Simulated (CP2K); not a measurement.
## Sb2Au under changes of volume

One of the cells (24.573 Å³/atom); the others are scaled copies at fixed shape and fractional positions:

```xyz
3
Lattice="4.7065 0.0000 0.0000 2.3533 4.0760 0.0000 2.3533 1.3587 3.8428" Properties=species:S:1:pos:R:3 pbc="T T T"
Au    0.0000    0.0000    0.0000
Sb    7.0598    4.0760    2.8821
Sb    2.3533    1.3587    0.9607
```

* Program: CP2K 2026.2
* Functional: PBE
* Potentials or basis: POTENTIAL_UZH Au GTH-PBE-q11, Sb GTH-PBE-q5; TZVP-MOLOPT-PBE-GTH basis
* Density cutoff: 6803 eV
* k mesh: 7 × 7 × 7
* Occupations: fermi-dirac, width 0.05 eV
* Spin: no spin polarisation

| volume (Å³/atom) | energy over the lowest point (meV/atom) | pressure (GPa) |
| --- | --- | --- |
| 23.099 | ? | ? |
| 23.590 | 166.13 | 17.3 |
| 24.082 | 117.52 | 14.4 |
| 24.573 | 77.42 | 11.8 |
| 25.064 | 44.96 | 9.4 |
| 25.556 | 19.38 | 7.3 |
| 26.047 | 0.00 | 5.4 |

Task: What does the run at 23.099 Å³/atom give?

Result: Energy over the lowest point 224.19 meV/atom; pressure 20.6 GPa.

Worked out: A Birch-Murnaghan fit of order 3 (a polynomial in V^(-2/3)) to the other rows has no minimum within the range. 

Energies are extrapolated to zero smearing.

Caveats: with these potentials and basis sets, volumes of gold and of layered tellurides can stand 1.5 % and more from those of plane-wave programs; the basis of atomic orbitals isn't converged, which shifts pressures, moduli and gaps.

Time and hardware: 7 timed runs behind this (PBE single point; inputs of 3 atoms) needed 47 to 65 s of wall time each (median 56 s), on one thread of Intel Xeon Platinum 8488C (Sapphire Rapids). Launch command: `OMP_NUM_THREADS=1 cp2k.psmp -i sb2au_eos.inp -o sb2au_eos.out`. The hosts were shared with other jobs, which can slow a run.
